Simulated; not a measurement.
# SrLaNiO4 (I4mm): melt, quench and glass, part 3 of 4

What does a liquid and a glass of the formula of SrLaNiO4 (I4mm) look like? Random packing, a short run at 3794 K, a quench and a relaxation.

DFT PBE, scalar-relativistic, plane waves, PAW.

## Step 13: Relaxing the quenched cell, volume free

Contents of input.yaml:

```yaml
crystal:
  lattice:
    - [5.9579158852, 0.0, 0.0]
    - [0.0, 5.9579158852, 0.0]
    - [0.0, 0.0, 5.9579158852]
  atoms:
    - { symbol: La, position: [0.1902791389, 0.3384002386, 0.5875716113] }
    - { symbol: La, position: [0.7199142698, 0.2538441496, 0.213689081] }
    - { symbol: Ni, position: [0.4170743228, 0.9494337606, 0.8093897098] }
    - { symbol: Ni, position: [0.1601572254, 0.4060875284, 0.0945387301] }
    - { symbol: O, position: [0.4123553982, 0.5028772324, 0.2676914655] }
    - { symbol: O, position: [0.965497703, 0.5303269899, 0.3092459307] }
    - { symbol: O, position: [0.223041141, 0.7190620625, 0.7989991569] }
    - { symbol: O, position: [0.9448869748, 0.04089771, 0.4304981142] }
    - { symbol: O, position: [0.3802224859, 0.2242300611, 0.9707254066] }
    - { symbol: O, position: [0.9438261796, 0.3538903909, 0.8721007231] }
    - { symbol: O, position: [0.4696044904, 0.0168188185, 0.5131348542] }
    - { symbol: O, position: [0.6539770778, 0.9247657048, 0.965879088] }
    - { symbol: Sr, position: [0.2096104742, 0.8459137205, 0.2083167314] }
    - { symbol: Sr, position: [0.8107757905, 0.7228297521, 0.6148752142] }
basis:
  ecutwfc: 420
kpoints:
  mp_grid: { grid: [1, 1, 1] }
hamiltonian:
  xc: pbe
scf:
  occupations: { method: gaussian, width: 0.05 }
output:
  forces: true
  stress: true
  eigenvalues: true
relax:
  adjacent_minimum: "off"
  f_tol: 0.05
  max_steps: 45
  cell: { stress_tol: 0.3, fix: [shape] }
```

Started as:

```console
> dft run input.yaml --threads 8 --pin off --max-ram 14336MiB --backend cpu --events-out ev --progress --plain --runs-dir out
```

The program printed, cut to the lines that bear on the results:

```text
Warning: RAYON_NUM_THREADS=8 ignored (pool sized by the plan → 8); use --threads N
[...]
Pseudopotentials: kind: paw
Pseudopotential: La, paw, valence charge 11, recommended cutoff 420 eV (normal), La.paw
Pseudopotential: Ni, paw, valence charge 18, recommended cutoff 420 eV (normal), Ni.paw
Pseudopotential: O, paw, valence charge 6, recommended cutoff 420 eV (normal), O.paw
Pseudopotential: Sr, paw, valence charge 10, recommended cutoff 420 eV (normal), Sr.paw
[...]
relax step   2: F+E_penalty+E_count = -35817.01783521 eV  Δ(F+E_penalty+E_count) = -1.102e0 eV  max|allowed force component| = 9.693e-1 eV/Å  Δτ_max = 0.1945 Å  P = +0.746 GPa  Ω = 225.068 Å³  energy of the carried Pulay correction = -3.709e-2 eV  fix = [alpha, beta, gamma, b/a, c/a]  [...]
SCF iter  17: F=-35817.276104 eV  HF=-35817.276104 eV  |F-HF|=3.46e-7  |Δ(HF+E_count)|=   9.84e-7  Δρ=1.15e-5  dr2=2.87e-7  ethr=1.11e-9  ⟨swp⟩=13.0  Hψ=434  notcnv=0
```

## Step 14: More of the same log: the quenched cell relaxed, volume free

The log, continued:

```text
SCF 3 converged in 17 iterations: F = -35817.276104 eV  dr2 = 2.87e-7
relax step   3: F+E_penalty+E_count = -35817.27610426 eV  Δ(F+E_penalty+E_count) = -2.583e-1 eV  max|allowed force component| = 4.793e-1 eV/Å  Δτ_max = 0.2000 Å  P = +0.007 GPa  Ω = 229.854 Å³  energy of the carried Pulay correction = -4.962e-2 eV  fix = [alpha, beta, gamma, b/a, c/a]  reactions: b/a +0.638, c/a -1.302 GPa; alpha +0.122, beta +1.170, gamma +0.434 GPa/rad  (17 SCF iters, dr2 threshold 1.40e-6 eV, accepted)
[... from here on, the SCF cycles and remarks between the steps are left out ...]
relax step   4: F+E_penalty+E_count = -35817.34410632 eV  Δ(F+E_penalty+E_count) = -6.800e-2 eV  max|allowed force component| = 3.018e-1 eV/Å  Δτ_max = 0.0691 Å  P = -0.447 GPa  Ω = 231.018 Å³  energy of the carried Pulay correction = -5.263e-2 eV  fix = [alpha, beta, gamma, b/a, c/a]  reactions: b/a +0.684, c/a -1.306 GPa; alpha +0.124, beta +1.054, gamma +0.240 GPa/rad  (15 SCF iters, dr2 threshold 1.40e-6 eV, accepted)
relax step   5: F+E_penalty+E_count = -35817.34910669 eV  Δ(F+E_penalty+E_count) = -5.000e-3 eV  max|allowed force component| = 3.216e-1 eV/Å  Δτ_max = 0.2000 Å  P = +0.348 GPa  Ω = 229.121 Å³  energy of the carried Pulay correction = -4.772e-2 eV  fix = [alpha, beta, gamma, b/a, c/a]  reactions: b/a +0.495, c/a -0.995 GPa; alpha -0.153, beta +1.707, gamma -0.255 GPa/rad  (17 SCF iters, dr2 threshold 1.40e-6 eV, accepted)
relax step   6: F+E_penalty+E_count = -35817.37787228 eV  Δ(F+E_penalty+E_count) = -2.877e-2 eV  max|allowed force component| = 2.142e-1 eV/Å  Δτ_max = 0.1422 Å  P = +0.064 GPa  Ω = 228.695 Å³  energy of the carried Pulay correction = -4.661e-2 eV  fix = [alpha, beta, gamma, b/a, c/a]  reactions: b/a +0.392, c/a -1.009 GPa; alpha -0.352, beta +1.480, gamma -0.004 GPa/rad  (17 SCF iters, dr2 threshold 1.40e-6 eV, accepted)
relax step   7: F+E_penalty+E_count = -35817.38251689 eV  Δ(F+E_penalty+E_count) = -4.645e-3 eV  max|allowed force component| = 4.706e-1 eV/Å  Δτ_max = 0.1906 Å  P = -0.083 GPa  Ω = 228.627 Å³  energy of the carried Pulay correction = -4.644e-2 eV  fix = [alpha, beta, gamma, b/a, c/a]  reactions: b/a +0.044, c/a -0.607 GPa; alpha -1.445, beta +1.946, gamma -0.705 GPa/rad  (17 SCF iters, dr2 threshold 1.40e-6 eV, accepted)
relax step   8: F+E_penalty+E_count = -35817.41588011 eV  Δ(F+E_penalty+E_count) = -3.336e-2 eV  max|allowed force component| = 8.997e-2 eV/Å  Δτ_max = 0.0785 Å  P = -0.006 GPa  Ω = 227.913 Å³  energy of the carried Pulay correction = -4.457e-2 eV  fix = [alpha, beta, gamma, b/a, c/a]  reactions: b/a +0.391, c/a -1.014 GPa; alpha -1.248, beta +1.753, gamma -0.355 GPa/rad  (20 SCF iters, dr2 threshold 1.40e-6 eV, accepted)
relax step   9: F+E_penalty+E_count = -35817.42043684 eV  Δ(F+E_penalty+E_count) = -4.557e-3 eV  max|allowed force component| = 1.102e-1 eV/Å  Δτ_max = 0.0503 Å  P = +0.054 GPa  Ω = 227.638 Å³  energy of the carried Pulay correction = -4.386e-2 eV  fix = [alpha, beta, gamma, b/a, c/a]  reactions: b/a +0.352, c/a -0.986 GPa; alpha -1.606, beta +1.755, gamma -0.451 GPa/rad  (15 SCF iters, dr2 threshold 5.06e-7 eV, accepted)
relax step  10: F+E_penalty+E_count = -35817.42265396 eV  Δ(F+E_penalty+E_count) = -2.217e-3 eV  max|allowed force component| = 7.421e-2 eV/Å  Δτ_max = 0.0347 Å  P = -0.052 GPa  Ω = 227.708 Å³  energy of the carried Pulay correction = -4.404e-2 eV  fix = [alpha, beta, gamma, b/a, c/a]  reactions: b/a +0.367, c/a -0.912 GPa; alpha -1.689, beta +1.711, gamma -0.585 GPa/rad  (16 SCF iters, dr2 threshold 7.59e-7 eV, accepted)
relax step  11: F+E_penalty+E_count = -35817.42365332 eV  Δ(F+E_penalty+E_count) = -9.994e-4 eV  max|allowed force component| = 1.930e-2 eV/Å  Δτ_max = 0.0105 Å  P = -0.002 GPa  Ω = 227.771 Å³  energy of the carried Pulay correction = -4.420e-2 eV  fix = [alpha, beta, gamma, b/a, c/a]  reactions: b/a +0.407, c/a -0.957 GPa; alpha -1.655, beta +1.668, gamma -0.549 GPa/rad  (19 SCF iters, dr2 threshold 3.44e-7 eV, accepted)
relax step  12: F+E_penalty+E_count = -35817.49212085 eV  Δ(F+E_penalty+E_count) = -6.847e-2 eV  max|allowed force component| = 1.982e-2 eV/Å  Δτ_max = 0.0000 Å  P = +0.492 GPa  Ω = 227.771 Å³  fix = [alpha, beta, gamma, b/a, c/a]  reactions: b/a +0.407, c/a -0.955 GPa; alpha -1.670, beta +1.659, gamma -0.555 GPa/rad  stress off target by 4.92e-1 GPa on what of the cell is left free  SCF on the basis re-selected at this cell (its energy is not comparable with the rows above)  (18 SCF iters)
relax step  13: F+E_penalty+E_count = -35817.48452027 eV  Δ(F+E_penalty+E_count) = +7.601e-3 eV  max|allowed force component| = 9.073e-2 eV/Å  Δτ_max = 0.0241 Å  P = -0.164 GPa  Ω = 230.309 Å³  energy of the carried Pulay correction = -7.010e-3 eV  fix = [alpha, beta, gamma, b/a, c/a]  (19 SCF iters, dr2 threshold 6.06e-7 eV, rejected (line search))
relax step  14: F+E_penalty+E_count = -35817.49029363 eV  Δ(F+E_penalty+E_count) = +1.827e-3 eV  max|allowed force component| = 3.065e-2 eV/Å  Δτ_max = 0.0118 Å  P = -0.064 GPa  Ω = 229.364 Å³  energy of the carried Pulay correction = -4.344e-3 eV  fix = [alpha, beta, gamma, b/a, c/a]  reactions: b/a +0.452, c/a -0.969 GPa; alpha -1.544, beta +1.623, gamma -0.585 GPa/rad  (25 SCF iters, accepted)
iter 1 solved again at ethr=4.55e-6 eV; its pass at ethr=3.10e-3 eV (dr2=5.73e-3 eV) is discarded
SCF iter   1: F=—  HF=-35817.488110 eV  |F-HF|=—  |Δ(HF+E_count)|=         —  Δρ=1.74e-4  dr2=1.59e-6  ethr=4.55e-6  ⟨swp⟩=3.0  Hψ=521  notcnv=0
eigensolver tolerance schedule: the retry pair's looser diagonalisation over-reported the residual by 3597.47 of it (diagonalisation noise at an unbounded share of the residual, at the tolerance the schedule requests for it); recorded, not acted on — ethr = c·dr2/N_el stays at c = 1.0e-1
preconditioner: auto → LDOS  [insulator: Δε(μ)=0.083 eV  Ē_g=11.108 eV  σ=0.050 eV  W_gap=0.76  n_scr=56 (ndim 8)  ℏωp=24.8 eV  f_vac=0.124  D(μ)=22.63/eV (n_scr^D=256)  ε∞_Penn≈6.0  β→1.0]
SCF iter   2: F=—  HF=-35817.490292 eV  |F-HF|=—  |Δ(HF+E_count)|=   2.18e-3  Δρ=1.34e-5  dr2=2.69e-7  ethr=1.26e-9  ⟨swp⟩=3.0  Hψ=204  notcnv=0
SCF iter   3: F=—  HF=-35817.490292 eV  |F-HF|=—  |Δ(HF+E_count)|=   6.18e-9  Δρ=3.37e-5  dr2=9.46e-7  ethr=2.14e-10  ⟨swp⟩=2.0  Hψ=127  notcnv=0  recentre
SCF iter   4: F=—  HF=-35817.490292 eV  |F-HF|=—  |Δ(HF+E_count)|=   5.57e-9  Δρ=2.30e-5  dr2=4.66e-7  ethr=2.14e-10  ⟨swp⟩=2.0  Hψ=136  notcnv=0
SCF iter   5: F=—  HF=-35817.490292 eV  |F-HF|=—  |Δ(HF+E_count)|=   2.63e-8  Δρ=3.08e-6  dr2=1.02e-8  ethr=2.14e-10  ⟨swp⟩=1.0  Hψ=77  notcnv=0
SCF iter   6: F=-35817.490292 eV  HF=-35817.490292 eV  |F-HF|=1.41e-9  |Δ(HF+E_count)|=   1.67e-8  Δρ=1.59e-6  dr2=3.26e-9  ethr=4.00e-12  ⟨swp⟩=6.0  Hψ=320  notcnv=0
SCF 15 converged in 6 iterations: F = -35817.490292 eV  dr2 = 3.26e-9
relax step  15: F+E_penalty+E_count = -35817.49029220 eV  Δ(F+E_penalty+E_count) = +1.424e-6 eV  max|allowed force component| = 3.064e-2 eV/Å  Δτ_max = 0.0000 Å  P = -0.055 GPa  Ω = 229.364 Å³  fix = [alpha, beta, gamma, b/a, c/a]  reactions: b/a +0.452, c/a -0.969 GPa; alpha -1.545, beta +1.622, gamma -0.586 GPa/rad  stress off target by 5.48e-2 GPa on what of the cell is left free  SCF on the basis re-selected at this cell (its energy is not comparable with the rows above)  (6 SCF iters)
basis re-selected at this cell: Δ(F+E_penalty+E_count) = +1.424e-6 eV, ΔP = +0.009 GPa vs the last step (what re-selecting the basis moved, of the pressure what is left beyond the Pulay correction that the steps carried, after the strain that the cell walked since its last selection, with what the two solves' SCF thresholds leave and, on support functions, any second-order correction that the steps lacked; it is no measure of the basis error at this ecutwfc). This SCF's stress stands 5.48e-2 GPa from its target on what of the cell is left free (relax.cell.stress_tol is 3.00e-1 GPa) and its largest allowed force component is 3.06e-2 eV/Å (relax.f_tol is 5.00e-2 eV/Å): within both
SCF converged after 6 iterations
Free energy (F): -35817.490292 eV
Harris-Foulkes:  -35817.490292 eV  (|F-HF|=1.41e-9)
Internal energy: -35817.462005 eV  (E = F + TS)
E sigma→0 (E₀):  -35817.476149 eV
Entropy (-TS):   -0.028287 eV (-2.021 meV/atom)
Fermi energy:    8.391003 eV
--- Per-component energies (eV) ---
  E_band       = -1202.027056
  E_kinetic    = 2831.862687
  E_local      = -17065.077415  (includes V_loc(G=0)·N_el)
  E_nonlocal   = 2250.087156
  E_hartree    = 6952.111430
  E_xc         = -1386.971560
  E_vxc        = -1592.997945  (∫ρ·V_xc dr)
  E_paw        = -20738.343046  (= ΣΔE_a)
  E_vpaw       = -1530.150190  (= ΣTr[D̂ρ^β])
  E_aug_tail   = 0.020003  (compensation charges beyond the density's cutoff)
  E_ewald      = -8661.151259
  E_smearing   = -0.028287  (= −TS)
  E_closure    = -0.000000  (closes the sum)
  Σ components = -35817.490292   (vs F -35817.490292, Δ=0.00e0)
--- Forces (eV/Å), atoms counted from 1 ---
  atom   1  La     0.00253346     0.00080270     0.00051372
  atom   2  La    -0.00497427    -0.03063575     0.00080778
  atom   3  Ni    -0.00411703     0.01203091    -0.00858097
  atom   4  Ni    -0.00020708    -0.01406526    -0.01865056
  atom   5  O     -0.02242127     0.00155647     0.00222617
  atom   6  O      0.01319656    -0.01587208    -0.00093122
  atom   7  O      0.01205711     0.01687905    -0.00071362
  atom   8  O      0.00973127     0.00270358     0.00431113
  atom   9  O      0.00238074    -0.01067085     0.00521471
  atom  10  O      0.01674863     0.01444902     0.00632645
  atom  11  O     -0.01217662    -0.00564332     0.02803893
  atom  12  O     -0.02020315     0.01010871    -0.01798288
  atom  13  Sr     0.00492148     0.00604288     0.00708519
  atom  14  Sr     0.00252787     0.01231463    -0.00765383
  max |Σ_I F_I| component: 1.10e-5 eV/Å
--- Stress (GPa, compression-positive) ---
        0.461732       0.585571      -1.622349
        0.585570       0.397334       1.544727
       -1.622347       1.544725      -1.023437
  P = ⅓ Tr σ = -0.0548 GPa (-0.548 kbar)
--- Band table (eV) ---
  k-point 0: bands = ["-95.7840", "-95.2246", "-56.7770", "-56.0015", "-55.9025", "-55.8410", "-55.7251", "-55.0917", "-25.7144", "-24.8988", "-22.5201", "-22.4350", "-10.2042", "-9.8794", "-9.7294", "-9.4777", "-9.3610", "-9.1419", "-9.1112", "-8.6158", "-7.7285", "-7.6195", "-7.4733", "-7.0265", "-6.8273", "-6.7716", "-6.3006", "-6.1950", "-6.0980", "-5.4155", "-5.0320", "-4.8071", "2.3575", "3.3737", "3.6284", "3.7375", "3.8565", "4.0005", "4.0985", "4.2791", "4.6247", "4.6356", "4.8521", "5.0656", "5.1378", "5.4193", "5.4838", "5.6495", "5.7229", "5.9409", "6.0663", "6.3346", "6.3467", "6.4946", "6.5624", "6.7099", "7.2279", "7.2432", "7.4333", "7.4872", "7.7290", "7.8591", "8.3495", "8.4325", "8.6991", "9.5752", "10.9001", "12.2057", "12.2470", "12.3098", "12.3362", "12.3565", "12.3871", "12.3980", "12.4515", "12.4669", "12.4767"]
--- Relaxed structure (13 steps of the walk, 12 accepted, 2 SCFs on fresh bases) ---
  F+E_penalty+E_count = -35817.49029220 eV   max|allowed force component| = 3.064e-2 eV/Å   (the final SCF, on the basis selected at the relaxed cell)
  cell:  # Å, volume = 229.3642 Å³
    - [6.121274678759418, 1.184386995350989e-112, 7.339350272718576e-112]
    - [1.184386995350989e-112, 6.121274678759418, 2.852278853380585e-112]
    - [7.339350272718576e-112, 2.852278853380585e-112, 6.121274678759418]
  atoms:
    - { symbol: La, position: [0.19163986678900086, 0.32122206466632264, 0.5791390761433786] }
    - { symbol: La, position: [0.7079049369708618, 0.2622955472555812, 0.16888204204801485] }
    - { symbol: Ni, position: [0.4131747203312412, 0.9331022756153189, 0.8104491889696153] }
    - { symbol: Ni, position: [0.17080123165924813, 0.4215153515124559, 0.07559848564584817] }
    - { symbol: O, position: [0.402226861285175, 0.4711012562278805, 0.27836102765291065] }
    - { symbol: O, position: [0.9803770062558714, 0.5391514456496096, 0.29929722237737566] }
    - { symbol: O, position: [0.22439531051649664, 0.7062260628319184, 0.8168188055433065] }
    - { symbol: O, position: [0.9657205618952819, 0.07596461982538191, 0.4137471770241425] }
    - { symbol: O, position: [0.3375046933739594, 0.18509847711454128, 0.9738936617215883] }
    - { symbol: O, position: [0.9357715371051872, 0.3745554833092277, 0.8758253756388846] }
    - { symbol: O, position: [0.44952896783291907, -0.004798729289599992, 0.5224466358531757] }
    - { symbol: O, position: [0.6560668039668115, 0.910049468952084, 0.9769726029799196] }
    - { symbol: Sr, position: [0.2348034162000186, 0.8506904650908653, 0.22907222071189592] }
    - { symbol: Sr, position: [0.8313067581179274, 0.7832043311384124, 0.6361522946899444] }
```

It took 17 s on 8 threads of Intel Xeon Platinum 8488C (Sapphire Rapids), shared host; peak memory 0.5 GiB.

Relaxation path:

| step | energy from step 1 (eV/cell) | largest force component (eV/Å) | pressure (GPa) | volume (Å³) |
| --- | --- | --- | --- | --- |
| 1 | 0.0000 | 2.2501 | 8.00 | 211.49 |
| 2 | -1.1024 | 0.9693 | 0.75 | 225.07 |
| 3 | -1.3607 | 0.4793 | 0.01 | 229.85 |
| 4 | -1.4287 | 0.3018 | -0.45 | 231.02 |
| 5 | -1.4337 | 0.3216 | 0.35 | 229.12 |
| 6 | -1.4625 | 0.2142 | 0.06 | 228.70 |
| 7 | -1.4671 | 0.4706 | -0.08 | 228.63 |
| 8 | -1.5005 | 0.0900 | -0.01 | 227.91 |
| 9 | -1.5050 | 0.1102 | 0.05 | 227.64 |
| 10 | -1.5073 | 0.0742 | -0.05 | 227.71 |
| 11 | -1.5083 | 0.0193 | 0.00 | 227.77 |
| 12 | -1.5767 | 0.0198 | 0.49 | 227.77 |
| 13x | -1.5691 | 0.0907 | -0.16 | 230.31 |
| 14 | -1.5749 | 0.0307 | -0.06 | 229.36 |
| 15 | -1.5749 | 0.0306 | -0.05 | 229.36 |

Step 1 is the start. Steps 12, 15 repeat the geometry before on a plane-wave basis chosen anew for that cell, so the energy can jump there without any move; the table keeps such jumps. 1 step was tried and not accepted (13; marked x where the table lists them).

| input's cell | before | after | change |
| --- | --- | --- | --- |
| a (Å) | 5.958 | 6.121 | +2.7 % |
| b (Å) | 5.958 | 6.121 | +2.7 % |
| c (Å) | 5.958 | 6.121 | +2.7 % |
| volume (Å³/atom) | 15.11 | 16.38 | +8.5 % |

Largest move: Sr14, 0.41 Å, apart from the change of the cell.

(Continued in part 4 of 4.)
